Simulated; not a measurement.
Geometry optimisation, DFT PBE, scalar-relativistic, plane waves, PAW.

Input:

```yaml
crystal:
  lattice:
    - [0.0, 4.925, 4.925]
    - [4.925, 0.0, 4.925]
    - [4.925, 4.925, 0.0]
  atoms:
    - { symbol: Zr, position: [0.0, 0.0, 0.0] }
    - { symbol: O, position: [0.125, 0.125, 0.125] }
    - { symbol: O, position: [0.375, 0.375, 0.375] }
    - { symbol: Zr, position: [0.0, 0.0, 0.5] }
    - { symbol: O, position: [0.125, 0.125, 0.625] }
    - { symbol: O, position: [0.375, 0.375, 0.875] }
    - { symbol: Zr, position: [0.0, 0.5, 0.0] }
    - { symbol: O, position: [0.125, 0.625, 0.125] }
    - { symbol: O, position: [0.375, 0.875, 0.375] }
    - { symbol: Zr, position: [0.0, 0.5, 0.5] }
    - { symbol: O, position: [0.125, 0.625, 0.625] }
    - { symbol: O, position: [0.375, 0.875, 0.875] }
    - { symbol: Zr, position: [0.5, 0.0, 0.0] }
    - { symbol: O, position: [0.625, 0.125, 0.125] }
    - { symbol: O, position: [0.875, 0.375, 0.375] }
    - { symbol: Zr, position: [0.5, 0.0, 0.5] }
    - { symbol: O, position: [0.625, 0.125, 0.625] }
    - { symbol: O, position: [0.875, 0.375, 0.875] }
    - { symbol: Zr, position: [0.5, 0.5, 0.0] }
    - { symbol: O, position: [0.625, 0.625, 0.125] }
    - { symbol: O, position: [0.875, 0.875, 0.375] }
    - { symbol: Zr, position: [0.5, 0.5, 0.5] }
    - { symbol: O, position: [0.625, 0.625, 0.625] }
    - { symbol: O, position: [0.875, 0.875, 0.875] }
    - { symbol: Cu, position: [0.2493672, 0.7465701, 0.246624], spin: 1.0 }
magnetization:
  spin_polarized: true
basis:
  ecutwfc: 420.0
kpoints:
  mp_grid: { grid: [2, 2, 2] }
hamiltonian:
  xc: pbe
  pseudopotentials: { kind: paw, paw: { folder: soft_1 } }
scf:
  occupations: { method: gaussian, width: 0.02 }
  lower_state_search: "off"
relax:
  f_tol: 0.03
  max_steps: 60
  adjacent_minimum: "off"
```

Launched with:

```bash
$ dft run input.yaml --threads 4 --pin off --max-ram 10240MiB --backend cpu --events-out ev --progress --plain --runs-dir out
```

Question: Where does it end, and by what steps?

Answer: The forces met the threshold. Limits of this set-up: coarse k mesh, a small cell, in which the defect meets its images. After 9 steps the energy has fallen by 0.764 eV; Zr19 moved furthest, 0.07 Å.

```
step  energy less start (eV)  largest force component (eV/Å)  accepted
   0                  0.0000                           2.871       yes
   1                 -0.6662                           0.731       yes
   2                 -0.7491                           0.131       yes
   3                 -0.7537                           0.109       yes
   4                 -0.1541                           1.554        no
   5                 -0.7601                           0.111       yes
   6                 -0.7550                           0.150        no
   7                 -0.7630                           0.063       yes
   8                 -0.7639                           0.035       yes
   9                 -0.7642                           0.013       yes
```

```xyz
25
Lattice="0.0000 4.9250 4.9250 4.9250 0.0000 4.9250 4.9250 4.9250 0.0000" Properties=species:S:1:pos:R:3
Zr -0.001 -0.071 -0.001
O 1.259 1.201 1.259
O 3.665 3.720 3.666
Zr 2.526 2.462 -0.001
O 3.697 3.689 1.226
O 6.150 6.160 3.698
Zr 2.463 0.000 2.463
O 3.666 1.204 3.666
O 6.185 3.723 6.185
Zr 4.924 2.462 2.391
O 6.184 3.722 3.664
O 8.590 6.128 6.183
Zr -0.001 2.462 2.528
O 1.226 3.689 3.697
O 3.698 6.160 6.151
Zr 2.463 4.925 2.463
O 3.698 6.161 3.698
O 6.151 8.614 6.152
Zr 2.389 2.462 4.924
O 3.664 3.721 6.184
O 6.183 6.127 8.590
Zr 4.924 4.990 4.924
O 6.151 6.160 6.151
O 8.623 8.613 8.623
Cu 4.917 2.458 4.921
```

The run took 2.5 min on 4 threads of Arm Neoverse N1, with other jobs on the host, peak memory 1.2 GiB.
